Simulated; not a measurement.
# GeH4+ (doublet): correlated methods under varied settings at scale of all distances = 1.126, part 2 of 2

Gaussian basis; the settings change from run to run.

## Step 7: NEVPT4(SD)(9,6)/STO-3G

Input file in.yaml:

```yaml
crystal:
  periodic: [false, false, false]
  atoms:
    - {symbol: Ge, position_ang: [0.000000, 0.000000, 0.000000]}
    - {symbol: H, position_ang: [0.632027, 1.164200, 1.162697]}
    - {symbol: H, position_ang: [-0.641665, -1.159431, 1.162184]}
    - {symbol: H, position_ang: [-0.629686, 1.160700, -1.167457]}
    - {symbol: H, position_ang: [0.639324, -1.165470, -1.157424]}
basis:
  gaussian: {orbitals: STO-3G, fitting: {mean_field: def2-universal-jkfit}}
total_charge: 1
magnetization: {spin_polarized: false, initial_magnetization: 1}
correlation: {method: fic_nevpt4_sd, electrons: all, active_space: {window: {electrons: 9, orbitals: 6}}}
scf: {lower_state_search: light}
```

Launch:

```bash
> dft run in.yaml --threads 1 --pin off --events-out ev --progress --plain --max-ram 2393MiB
```

The program printed:

```text
Functional definition: HF
  name "HF"
  cite "Fock, Z. Phys. 61, 126 (1930) doi:10.1007/BF01340294"
  parent pbe
  exchange = exact_x
  correlation = 0
338 factors; integrals over basis functions are off by at most 1.6e-2 eV
mean field evaluation 1: about -55881.6466 eV, gradient 5.3e0 eV
mean field evaluation 2: about -55881.8266 eV, gradient 1.4e0 eV
mean field evaluation 4: about -55881.8419 eV, gradient 2.8e-4 eV
mean field evaluation 8: about -55881.8147 eV, gradient 8.7e-1 eV
mean field -55881.84191523 eV, -2053.6198123118 hartree, gradient 2.9e-6 eV, S^2 0.750000; 2 other end points of the search recorded, 0 dependent functions left out
reference -55881.84191523 eV, -2053.6198123118 hartree; 18, 17 occupied and 4, 5 virtual orbitals, 338 factors
state -55882.55783589 eV, -2053.6461219108 hartree
state -55882.55783589 eV, -2053.6461219108 hartree; corrected -55884.55675761 eV, -2053.7195809289 hartree
Total energy: -55884.55675761 eV, -2053.7195809289 hartree
```

Run time: 1.2 s. Hardware: 1 thread of Arm Neoverse V2, shared host.

From the report: 55 determinants; active occupations 2.00, 2.00, 2.00, 1.95, 1.01, 0.05.

## Step 8: NEVPT2(5,8)/6-31G*

Changes to in.yaml since step 7:

```diff
@@ -9,6 +9,6 @@
 basis:
-  gaussian: {orbitals: STO-3G, fitting: {mean_field: def2-universal-jkfit}}
+  gaussian: {orbitals: "6-31G*"}
 total_charge: 1
 magnetization: {spin_polarized: false, initial_magnetization: 1}
-correlation: {method: fic_nevpt4_sd, electrons: all, active_space: {window: {electrons: 9, orbitals: 6}}}
-scf: {lower_state_search: light}
+correlation: {method: sc_nevpt2, electrons: outside_noble_gas, active_space: {window: {electrons: 5, orbitals: 8}}}
+accuracy: high
```

The command is unchanged.

The program printed:

```text
Functional definition: HF
  name "HF"
  cite "Fock, Z. Phys. 61, 126 (1930) doi:10.1007/BF01340294"
  parent pbe
  exchange = exact_x
  correlation = 0
802 factors; integrals over basis functions are off by at most 4.0e-9 eV
mean field evaluation 1: about -56515.6216 eV, gradient 7.0e0 eV
mean field evaluation 2: about -56515.6388 eV, gradient 7.1e0 eV
mean field evaluation 4: about -56515.9283 eV, gradient 1.3e0 eV
mean field evaluation 8: about -56515.9304 eV, gradient 1.3e-4 eV
mean field evaluation 16: about -56515.8920 eV, gradient 4.7e-1 eV
mean field evaluation 32: about -56515.7710 eV, gradient 1.7e0 eV
mean field -56515.93036827 eV, -2076.9221331605 hartree, gradient 6.4e-9 eV, S^2 0.750000; 4 other end points of the search recorded, 0 dependent functions left out
reference -56515.93036827 eV, -2076.9221331605 hartree; 18, 17 occupied and 25, 26 virtual orbitals, 802 factors
state -56517.81410365 eV, -2076.9913591589 hartree
state -56517.81410365 eV, -2076.9913591589 hartree; corrected -56519.27888817 eV, -2077.0451889972 hartree
Total energy: -56519.27888817 eV, -2077.0451889972 hartree
```

Wall time 6.5 s (1 thread of Arm Neoverse V2, shared host).

From the report: 398 determinants; active occupations 1.92, 1.92, 1.02, 0.06, 0.03, 0.02, 0.02, 0.00.

## Step 9: CCSDT on UHF/6-31G

Changes to in.yaml since step 8:

```diff
@@ -9,6 +9,7 @@
 basis:
-  gaussian: {orbitals: "6-31G*"}
+  gaussian: {orbitals: 6-31G}
 total_charge: 1
-magnetization: {spin_polarized: false, initial_magnetization: 1}
-correlation: {method: sc_nevpt2, electrons: outside_noble_gas, active_space: {window: {electrons: 5, orbitals: 8}}}
+magnetization: {spin_polarized: true, initial_magnetization: 1}
+correlation: {method: ccsdt, electrons: outside_noble_gas, diis_vectors: 2}
 accuracy: high
+output: {forces: true}
```

The command is unchanged.

The program printed:

```text
Functional definition: HF
  name "HF"
  cite "Fock, Z. Phys. 61, 126 (1930) doi:10.1007/BF01340294"
  parent pbe
  exchange = exact_x
  correlation = 0
669 factors; integrals over basis functions are off by at most 3.8e-9 eV
mean field evaluation 1: about -56514.0073 eV, gradient 5.1e0 eV
mean field evaluation 2: about -56514.0397 eV, gradient 5.2e0 eV
mean field evaluation 4: about -56514.4585 eV, gradient 1.4e0 eV
mean field evaluation 8: about -56514.5250 eV, gradient 6.3e-4 eV
mean field evaluation 16: about -56514.4200 eV, gradient 1.4e0 eV
mean field evaluation 32: about -56514.5160 eV, gradient 2.0e-1 eV
mean field evaluation 64: about -56513.1853 eV, gradient 1.3e-2 eV
mean field evaluation 96: about -56513.1853 eV, gradient 1.3e-3 eV
mean field -56514.52499921 eV, -2076.8704868001 hartree, gradient 6.0e-8 eV, S^2 0.838188; 6 other end points of the search recorded, 0 dependent functions left out
determinant -56514.52499921 eV, -2076.8704868001 hartree, with singles and doubles -56517.17455468 eV, -2076.9678561677 hartree
determinant -56513.18525487 eV, -2076.8212521038 hartree, with singles and doubles -56515.61790724 eV, -2076.9106504295 hartree
14 core orbitals not correlated: weight in the atoms' cores, before any rotation towards them, 0.999 or more for the frozen orbitals, at most 0.001 for the correlated occupied ones
reference -56514.52499921 eV, -2076.8704868001 hartree; 4, 3 occupied and 19, 20 virtual orbitals, 669 factors
second order -1.65234357 eV of doubles, -0.00000000 eV of singles
cycle   1  -2.15715834 eV  change   -5.0e-1 eV  update   8.5e-2
cycle   2  -2.66528263 eV  change   -5.1e-1 eV  update   5.3e-2
cycle   3  -2.73390264 eV  change   -6.9e-2 eV  update   1.9e-2
cycle   4  -2.75899135 eV  change   -2.5e-2 eV  update   6.6e-3
cycle   5  -2.76085403 eV  change   -1.9e-3 eV  update   2.9e-3
cycle   6  -2.76096483 eV  change   -1.1e-4 eV  update   1.5e-3
cycle   7  -2.76014774 eV  change    8.2e-4 eV  update   6.9e-4
cycle   8  -2.75976482 eV  change    3.8e-4 eV  update   3.4e-4
cycle   9  -2.75939515 eV  change    3.7e-4 eV  update   1.8e-4
cycle  10  -2.75923934 eV  change    1.6e-4 eV  update   8.4e-5
cycle  11  -2.75911748 eV  change    1.2e-4 eV  update   4.7e-5
cycle  12  -2.75904648 eV  change    7.1e-5 eV  update   2.8e-5
cycle  13  -2.75901424 eV  change    3.2e-5 eV  update   1.7e-5
cycle  14  -2.75900695 eV  change    7.3e-6 eV  update   1.1e-5
cycle  15  -2.75900945 eV  change   -2.5e-6 eV  update   5.9e-6
cycle  16  -2.75901469 eV  change   -5.2e-6 eV  update   2.9e-6
cycle  17  -2.75901848 eV  change   -3.8e-6 eV  update   1.6e-6
cycle  18  -2.75902116 eV  change   -2.7e-6 eV  update   9.6e-7
cycle  19  -2.75902260 eV  change   -1.4e-6 eV  update   6.0e-7
cycle  20  -2.75902338 eV  change   -7.8e-7 eV  update   3.8e-7
cycle  21  -2.75902365 eV  change   -2.6e-7 eV  update   2.3e-7
cycle  22  -2.75902366 eV  change   -1.1e-8 eV  update   1.4e-7
cycle  23  -2.75902356 eV  change    9.8e-8 eV  update   8.8e-8
cycle  24  -2.75902349 eV  change    7.3e-8 eV  update   5.4e-8
cycle  25  -2.75902345 eV  change    4.1e-8 eV  update   3.4e-8
cycle  26  -2.75902343 eV  change    1.9e-8 eV  update   3.0e-8
cycle  27  -2.75902340 eV  change    2.7e-8 eV  update   1.7e-8
cycle  28  -2.75902338 eV  change    1.9e-8 eV  update   7.3e-9
cycle  29  -2.75902338 eV  change    5.0e-9 eV  update   2.9e-9
cycle  30  -2.75902338 eV  change    1.5e-9 eV  update   1.4e-9
cycle  31  -2.75902337 eV  change   9.2e-10 eV  update  7.1e-10
cycle  32  -2.75902337 eV  change   2.2e-10 eV  update  3.6e-10
the calculation of the forces begins
Total energy: -56517.28402259 eV, -2076.9718790390 hartree
Atom 0 at     0.000000     0.000000     0.000000 Å, force    -0.000000     0.000000    -0.000000 eV/Å
Atom 1 at     0.632027     1.164200     1.162697 Å, force    -0.484026    -0.916701    -0.915447 eV/Å
Atom 2 at    -0.641665    -1.159431     1.162184 Å, force     0.491615     0.912945    -0.915156 eV/Å
Atom 3 at    -0.629686     1.160700    -1.167457 Å, force     0.482183    -0.913918     0.919195 eV/Å
Atom 4 at     0.639324    -1.165470    -1.157424 Å, force    -0.489772     0.917673     0.911408 eV/Å
Dipole moment:    -0.000000     0.000000    -0.000000 e Å
```

Run time: 9 s. Hardware: 1 thread of Arm Neoverse V2, shared host.

From the report: ⟨S²⟩ of the determinant 0.838 (pure doublet: 0.75); correlation -2.7590 eV; T1 0.036; largest double amplitude 0.11.

## Step 10: CCSDT(Q)/B/6-31G

Changes to in.yaml since step 9:

```diff
@@ -11,5 +11,6 @@
 total_charge: 1
-magnetization: {spin_polarized: true, initial_magnetization: 1}
-correlation: {method: ccsdt, electrons: outside_noble_gas, diis_vectors: 2}
-accuracy: high
+magnetization: {spin_polarized: false, initial_magnetization: 1}
+hamiltonian: {xc: {name: r2SCAN}}
+correlation: {method: ccsdt_q_b, electrons: outside_noble_gas}
+scf: {lower_state_search: light}
 output: {forces: true}
```

The command is unchanged.

The program printed:

```text
Functional definition: r2SCAN
  name "r2SCAN"
  cite "Furness, Kaplan, Ning, Perdew & Sun, J. Phys. Chem. Lett. 11, 8208 (2020) doi:10.1021/acs.jpclett.0c02405"
  cite "Furness, Kaplan, Ning, Perdew & Sun, J. Phys. Chem. Lett. 11, 9248 (2020) doi:10.1021/acs.jpclett.0c03077"
  parent r2scan
  parameter k0 = 0.174
  parameter k1 = 0.065
  parameter a1 = 4.9479
  exchange = r2scan_x(k0 = k0, k1 = k1, a1 = a1)
  correlation = r2scan_c
656 factors; integrals over basis functions are off by at most 4.2e-8 eV
mean field evaluation 1: about -56559.9905 eV, gradient 6.3e0 eV
mean field evaluation 2: about -56559.9828 eV, gradient 6.3e0 eV
mean field evaluation 4: about -56560.1713 eV, gradient 1.8e0 eV
mean field evaluation 8: about -56560.1736 eV, gradient 3.3e-3 eV
mean field evaluation 16: about -56557.9016 eV, gradient 7.7e0 eV
mean field -56560.17359169 eV, -2078.5480416318 hartree, gradient 3.7e-6 eV, S^2 0.750000; 0 other end points of the search recorded, 0 dependent functions left out
mean field evaluation 32: about -56514.4838 eV, gradient 4.1e-1 eV
14 core orbitals not correlated: weight in the atoms' cores, before any rotation towards them, 0.997 or more for the frozen orbitals, at most 0.001 for the correlated occupied ones
reference -56513.94170676 eV, -2076.8490511980 hartree; 4, 3 occupied and 19, 20 virtual orbitals, 656 factors
second order -2.03480487 eV of doubles, -0.26119198 eV of singles
cycle   1  -2.81858446 eV  change   -5.2e-1 eV  update   8.3e-2
cycle   2  -3.23519466 eV  change   -4.2e-1 eV  update   4.2e-2
cycle   3  -3.25004001 eV  change   -1.5e-2 eV  update   1.1e-2
cycle   4  -3.26717916 eV  change   -1.7e-2 eV  update   5.5e-3
cycle   5  -3.26956379 eV  change   -2.4e-3 eV  update   2.0e-3
cycle   6  -3.26777975 eV  change    1.8e-3 eV  update   7.5e-4
cycle   7  -3.26843669 eV  change   -6.6e-4 eV  update   3.2e-4
cycle   8  -3.26858872 eV  change   -1.5e-4 eV  update   1.2e-4
cycle   9  -3.26848365 eV  change    1.1e-4 eV  update   4.4e-5
cycle  10  -3.26851369 eV  change   -3.0e-5 eV  update   1.5e-5
cycle  11  -3.26850531 eV  change    8.4e-6 eV  update   5.0e-6
cycle  12  -3.26850467 eV  change    6.4e-7 eV  update   1.7e-6
cycle  13  -3.26850343 eV  change    1.2e-6 eV  update   5.2e-7
cycle  14  -3.26850372 eV  change   -2.9e-7 eV  update   1.8e-7
perturbative correction -0.00153106 eV, -0.0000562653 hartree
the calculation of the forces begins
mean field evaluation 64: about -56560.1839 eV, gradient 5.4e-2 eV
Total energy: -56517.21174154 eV, -2076.9692227595 hartree
Atom 0 at     0.000000     0.000000     0.000000 Å, force     0.000000    -0.000000     0.000000 eV/Å
Atom 1 at     0.632027     1.164200     1.162697 Å, force    -0.477883    -0.904496    -0.903261 eV/Å
Atom 2 at    -0.641665    -1.159431     1.162184 Å, force     0.485371     0.900791    -0.902971 eV/Å
Atom 3 at    -0.629686     1.160700    -1.167457 Å, force     0.476064    -0.901750     0.906959 eV/Å
Atom 4 at     0.639324    -1.165470    -1.157424 Å, force    -0.483552     0.905456     0.899273 eV/Å
Dipole moment:    -0.000000     0.000000    -0.000000 e Å
```

It took 16 s on 1 thread of Arm Neoverse V2, shared host; peak memory 0.26 GiB.

From the report: correlation -3.2700 eV; T1 0.028; largest double amplitude 0.11. The orbitals are Kohn-Sham ones, so correlation energy and T1 don't compare with those on Hartree-Fock orbitals.

## Step 11: All runs side by side

Where basis and cores are those of an earlier FCI/6-31G run (-56517.2867 eV), and the state is the same kind, the miss against it is given. † marks a result that the program doubts.

```tsv
level	correlated	functions	energy (eV)	from FCI (meV)	time
CASCI(5,4)/STO-3G (mean of several states)		22	-55879.0265		0.24 s
CASCI(3,6)/6-31G (relativity set) †		37	-56987.4140		0.39 s
CASSCF(7,5)/6-31G (beside a point charge)		37	-56516.6312		1.6 s
HF/6-31G		37	-56514.5247	2762.0	0.76 s
CCSD/def2-mTZVP (on r2SCAN orbitals)	all	48	-56533.5978		11 s
NEVPT4(SD)(9,6)/STO-3G	all	22	-55884.5568		1.2 s
NEVPT2(5,8)/6-31G*	outside noble gas	43	-56519.2789		6.5 s
CCSDT on UHF/6-31G	outside noble gas	37	-56517.2840	2.7	9 s
CCSDT(Q)/B/6-31G (on r2SCAN orbitals)	outside noble gas	37	-56517.2117	75.0	16 s
```

## Step 12: Results

This closing draws on all 2 parts.

| quantity | value |
| --- | --- |
| runs | 9 |
| quickest | CASCI(5,4)/STO-3G (mean of several states), 0.24 s |
| slowest | CCSDT(Q)/B/6-31G (on r2SCAN orbitals), 16 s |

**Reading.** Total energies in different bases, with other cores or another treatment of relativity can't be set against each other. CCSDT(Q)/B/6-31G (on r2SCAN orbitals) took 67 times as long as CASCI(5,4)/STO-3G (mean of several states); the jobs differ in more than the method. Among the correlated runs with a miss given, it spans +3 to +75 meV. Hartree-Fock, CASSCF and CASCI lack dynamic correlation by design. Cores frozen from Kohn-Sham orbitals shift the total energy.
